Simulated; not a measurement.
# C4H7F3: trial inputs and their diagnosis

Aim: try 3 inputs for C4H7F3 as typed, read how each ends, and find what has to change.

Method: the settings change from run to run; program: unnamed code, Gaussian basis.

## Step 1: The relaxed structure

An earlier PBE0-D4 in a triple-zeta def2 set relaxation fixed the geometry.

SMILES `FCCC(F)CF`, 14 atoms, charge 0, spin multiplicity 1.

Atoms are counted from 1 here; the program's logs count them from 0.

Bond lengths: F1–C2 1.387 Å, C2–C3 1.507 Å, C2–H8 1.093 Å, C2–H9 1.093 Å, C3–C4 1.512 Å, C3–H10 1.093 Å, C3–H11 1.094 Å, C4–F5 1.390 Å, C4–C6 1.504 Å, C4–H12 1.097 Å, C6–F7 1.379 Å, C6–H13 1.095 Å, C6–H14 1.093 Å. Angles: F1–C2–C3 109.8°, F1–C2–H8 107.6°, F1–C2–H9 107.7°, C3–C2–H8 111.0°, C3–C2–H9 111.3°, H8–C2–H9 109.3°, C2–C3–C4 112.6°, C2–C3–H10 109.3°, C2–C3–H11 109.4°, C4–C3–H10 108.9°, C4–C3–H11 109.1°, H10–C3–H11 107.4°, C3–C4–F5 108.7°, C3–C4–C6 113.7°, C3–C4–H12 110.3°, F5–C4–C6 109.1°, F5–C4–H12 106.9°, C6–C4–H12 107.9° and more.

Geometry (Å):

```xyz
14

F    -2.53720    0.03848   -0.17657
C    -1.62319    1.03020    0.14924
C    -0.31941    0.40503    0.57289
C     0.34165   -0.37442   -0.54176
F     0.64416    0.49943   -1.57947
C     1.59646   -1.08728   -0.11784
F     2.44879   -0.24159    0.56091
H    -2.05416    1.62452    0.95914
H    -1.49210    1.66267   -0.73227
H     0.36381    1.18896    0.91076
H    -0.49590   -0.26343    1.42119
H    -0.35024   -1.12301   -0.94597
H     1.34035   -1.92031    0.54487
H     2.12407   -1.46852   -0.99613
```

## Step 2: Attempt 1

The input, in.yaml:

```yaml
crystal:
  periodic: [false, false, false]
  atoms:
    - {symbol: F, position_ang: [-2.537195, 0.038481, -0.176573]}
    - {symbol: C, position_ang: [-1.623185, 1.030200, 0.149244]}
    - {symbol: C, position_ang: [-0.319413, 0.405029, 0.572886]}
    - {symbol: C, position_ang: [0.341654, -0.374424, -0.541762]}
    - {symbol: F, position_ang: [0.644159, 0.499425, -1.579466]}
    - {symbol: C, position_ang: [1.596461, -1.087284, -0.117842]}
    - {symbol: F, position_ang: [2.448792, -0.241593, 0.560913]}
    - {symbol: H, position_ang: [-2.054165, 1.624521, 0.959143]}
    - {symbol: H, position_ang: [-1.492098, 1.662667, -0.732267]}
    - {symbol: H, position_ang: [0.363812, 1.188956, 0.910758]}
    - {symbol: H, position_ang: [-0.495904, -0.263433, 1.421194]}
    - {symbol: H, position_ang: [-0.350237, -1.123013, -0.945971]}
    - {symbol: H, position_ang: [1.340348, -1.920313, 0.544870]}
    - {symbol: H, position_ang: [2.124070, -1.468519, -0.996126]}
basis:
  gaussian: {orbitals: cc-pVDZ}
magnetization: {spin_polarized: true, initial_magnetization: 4}
hamiltonian: {xc: {name: PBE}, pseudopotentials: {relativity: none}}
output: {forces: true}
```

On the command line:

```sh
dft run in.yaml --threads 4 --pin off --events-out ev --progress --plain --max-ram 11315MiB
```

Output (excerpt; [...] marks lines left out):

```text
Functional definition: PBE
  name "PBE"
  cite "Perdew, Burke & Ernzerhof, Phys. Rev. Lett. 77, 3865 (1996) doi:10.1103/PhysRevLett.77.3865"
  parent pbe
[...]
1534 factors; their error is unknown
[...]
mean field -12382.27276045 eV, -455.0401309405 hartree, gradient 9.6e-6 eV, S^2 6.002345; 10 other end points of the search recorded, 0 dependent functions left out
[...]
reference -12382.27279972 eV, -455.0401323838 hartree; 31, 27 occupied and 102, 106 virtual orbitals, 1534 factors
Total energy: -12382.27279972 eV, -455.0401323838 hartree
Atom 0 at    -2.537195     0.038481    -0.176573 Å, force    -1.512629    -0.355283     0.059969 eV/Å
Atom 1 at    -1.623185     1.030200     0.149244 Å, force     3.770528    -1.883208    -1.385587 eV/Å
Atom 2 at    -0.319413     0.405029     0.572886 Å, force    -1.240475     0.213762    -0.321497 eV/Å
Atom 3 at     0.341654    -0.374424    -0.541762 Å, force     0.428300     0.511715     3.038796 eV/Å
Atom 4 at     0.644159     0.499425    -1.579466 Å, force     0.543394     1.680204    -2.897751 eV/Å
Atom 5 at     1.596461    -1.087284    -0.117842 Å, force    -0.312843     0.519634    -0.793701 eV/Å
Atom 6 at     2.448792    -0.241593     0.560913 Å, force     1.567181     0.455664     1.122181 eV/Å
Atom 7 at    -2.054165     1.624521     0.959143 Å, force    -1.850722     1.312533     2.353403 eV/Å
Atom 8 at    -1.492098     1.662667    -0.732267 Å, force    -0.339275     0.908559    -1.246812 eV/Å
Atom 9 at     0.363812     1.188956     0.910758 Å, force     0.646021     1.014687     0.342478 eV/Å
Atom 10 at    -0.495904    -0.263433     1.421194 Å, force    -0.138399    -1.160802     0.874015 eV/Å
Atom 11 at    -0.350237    -1.123013    -0.945971 Å, force    -1.759945    -1.881711    -1.536544 eV/Å
Atom 12 at     1.340348    -1.920313     0.544870 Å, force    -0.582093    -0.982908     1.988673 eV/Å
Atom 13 at     2.124070    -1.468519    -0.996126 Å, force     0.780960    -0.352845    -1.597624 eV/Å
Dipole moment:     0.092684     0.140423    -0.069114 e Å
```

Run time: 14 s. Hardware: 4 threads of Arm Neoverse V2, shared host; peak memory 0.29 GiB.

Diagnosis: It ended without an error, which proves nothing about the input. The spin is set far too high for this molecule. It asks for 4 unpaired electrons; the ground state has 0. Its energy belongs to an excited spin state, not the ground state. Cure: set initial_magnetization back to that of the ground state.

## Step 3: Attempt 2

The input, in.yaml:

```yaml
crystal:
  periodic: [false, false, false]
  atoms:
    - {symbol: F, position_ang: [-2.537195, 0.038481, -0.176573]}
    - {symbol: C, position_ang: [-1.623185, 1.030200, 0.149244]}
    - {symbol: C, position_ang: [-0.319413, 0.405029, 0.572886]}
    - {symbol: C, position_ang: [0.341654, -0.374424, -0.541762]}
    - {symbol: F, position_ang: [0.644159, 0.499425, -1.579466]}
    - {symbol: C, position_ang: [1.596461, -1.087284, -0.117842]}
    - {symbol: F, position_ang: [2.448792, -0.241593, 0.560913]}
    - {symbol: H, position_ang: [-2.054165, 1.624521, 0.959143]}
    - {symbol: H, position_ang: [-1.492098, 1.662667, -0.732267]}
    - {symbol: H, position_ang: [0.363812, 1.188956, 0.910758]}
    - {symbol: H, position_ang: [-0.495904, -0.263433, 1.421194]}
    - {symbol: H, position_ang: [-0.350237, -1.123013, -0.945971]}
    - {symbol: H, position_ang: [1.340348, -1.920313, 0.544870]}
    - {symbol: H, position_ang: [2.124070, -1.468519, -0.996126]}
basis:
  gaussian: {orbitals: def2-mTZVP, final_grid: {core_spheres: 5, valence_spheres: 4, degree: 11}, point_charges: [{charge: 0.50, position_ang: [6.235, 0.585, 0.932]}]}
magnetization: {spin_polarized: true, initial_magnetization: 4}
hamiltonian: {xc: {name: B97M-V}}
output: {forces: true}
```

Launched as before.

Output (excerpt; [...] marks lines left out):

```text
Functional definition: B97M-V
  name "B97M-V"
  cite "Mardirossian & Head-Gordon, J. Chem. Phys. 142, 074111 (2015) doi:10.1063/1.4907719"
  cite "Becke, J. Chem. Phys. 107, 8554 (1997) doi:10.1063/1.475007"
  cite "Vydrov & Van Voorhis, J. Chem. Phys. 133, 244103 (2010) doi:10.1063/1.3521275"
  # Of w^i u^j: cxij and so on, Table III.
[...]
  gx(w, u) = cx00 + cx01*u + cx02*u^2 + (cx10 + cx11*u)*w
  gss(w, u) = css00 + css02*u^2 + css10*w + (css32*w^3 + css42*w^4)*u^2
  gos(w, u) = cos00 + cos01*u + cos03*u^3 + cos10*w + cos32*w^3*u^2
[...]
      + integral(e_c_pw_mod_opposite_spin*gos(b97_w_opposite, b97_u_opposite)) + vv10(b, c)
1473 factors; their error is unknown
[...]
mean field -12396.54211698 eV, -455.5645201209 hartree, gradient 4.8e-6 eV, S^2 6.003808; 10 other end points of the search recorded, 0 dependent functions left out
[...]
Atom 4 at     0.644159     0.499425    -1.579466 Å, force     0.284750     0.611876    -1.411952 eV/Å
Atom 5 at     1.596461    -1.087284    -0.117842 Å, force     0.053497    -1.943877    -0.986205 eV/Å
Atom 6 at     2.448792    -0.241593     0.560913 Å, force     1.662980     0.777970     1.320602 eV/Å
Atom 7 at    -2.054165     1.624521     0.959143 Å, force    -1.344521     0.889969     0.674241 eV/Å
Atom 8 at    -1.492098     1.662667    -0.732267 Å, force    -0.625468     0.719011    -0.845592 eV/Å
Atom 9 at     0.363812     1.188956     0.910758 Å, force    -0.192612    -0.022504    -0.137348 eV/Å
Atom 10 at    -0.495904    -0.263433     1.421194 Å, force     0.044864    -0.977455     0.354646 eV/Å
Atom 11 at    -0.350237    -1.123013    -0.945971 Å, force    -0.314283    -0.657743    -0.627856 eV/Å
Atom 12 at     1.340348    -1.920313     0.544870 Å, force    -0.317458     0.099249     1.126356 eV/Å
Atom 13 at     2.124070    -1.468519    -0.996126 Å, force     0.233327     0.432679    -0.764766 eV/Å
Dipole moment:    -0.373246     0.165916    -0.025649 e Å
```

Wall time 43 s (4 threads of Arm Neoverse V2, shared host); peak memory 0.47 GiB.

**Diagnosis.** It ended without an error, which proves nothing about the input. The spin is set far too high for this molecule. It asks for 4 unpaired electrons; the ground state has 0. Its energy belongs to an excited spin state, not the ground state. Fix: set initial_magnetization back to that of the ground state, and remove the point charge.

## Step 4: Attempt 3

The input, in.yaml:

```yaml
crystal:
  periodic: [false, false, false]
  atoms:
    - {symbol: F, position_ang: [-2.484484, 0.022454, -0.241089]}
    - {symbol: C, position_ang: [-1.588265, 1.034539, 0.173123]}
    - {symbol: C, position_ang: [-0.313795, 0.397325, 0.551880]}
    - {symbol: C, position_ang: [0.338144, -0.402405, -0.556764]}
    - {symbol: F, position_ang: [0.656920, 0.498205, -1.584582]}
    - {symbol: C, position_ang: [1.589791, -1.074445, -0.120112]}
    - {symbol: F, position_ang: [2.415680, -0.239214, 0.522874]}
    - {symbol: H, position_ang: [-2.043490, 1.593217, 0.963900]}
    - {symbol: H, position_ang: [-1.530301, 1.641957, -0.732195]}
    - {symbol: H, position_ang: [0.371338, 1.175208, 0.930185]}
    - {symbol: H, position_ang: [-0.489299, -0.197679, 1.378245]}
    - {symbol: H, position_ang: [-0.381967, -1.154493, -0.913745]}
    - {symbol: H, position_ang: [1.352008, -1.922031, 0.592277]}
    - {symbol: H, position_ang: [2.062106, -1.495383, -1.047840]}
basis:
  gaussian: {orbitals: def2-mTZVP, fitting: {mean_field: cc-pVTZ-jkfit}}
hamiltonian: {xc: {name: HF}}
correlation: {method: mp2, frozen_orbitals: {F: 0}}
output: {forces: true}
```

Launched as before.

Output:

```text
Functional definition: HF
  name "HF"
  cite "Fock, Z. Phys. 61, 126 (1930) doi:10.1007/BF01340294"
  parent pbe
  exchange = exact_x
  correlation = 0
Error: "frozen_orbitals" has no count for C
```

It took 0.05 s on 4 threads of Arm Neoverse V2, shared host.

What is wrong: The program refused the input. Frozen orbitals are typed for one element alone, and the program wants a count for each. Its coordinates are also moved off the relaxed structure (shortest distance 1.03 Å, against 1.09 Å), and have to be restored too. Cure: leave frozen_orbitals out, or give every element a count that its core really has.

## Step 5: How the tries ended

| attempt | level | ended | cause | time |
| --- | --- | --- | --- | --- |
| 1 | PBE/cc-pVDZ | converged | the spin is set far too high for this molecule | 14 s |
| 2 | B97M-V/def2-mTZVP | converged | the spin is set far too high for this molecule | 43 s |
| 3 | MP2/def2-mTZVP | refused | frozen orbitals are typed for one element alone, and the program wants a count for each | 0.05 s |

**Reading.** 2 converged, 1 refused. A refusal costs next to no computing time. The dangerous case is the input that converges on a wrong geometry, charge, spin, basis or grid: often only a look at the input shows it.
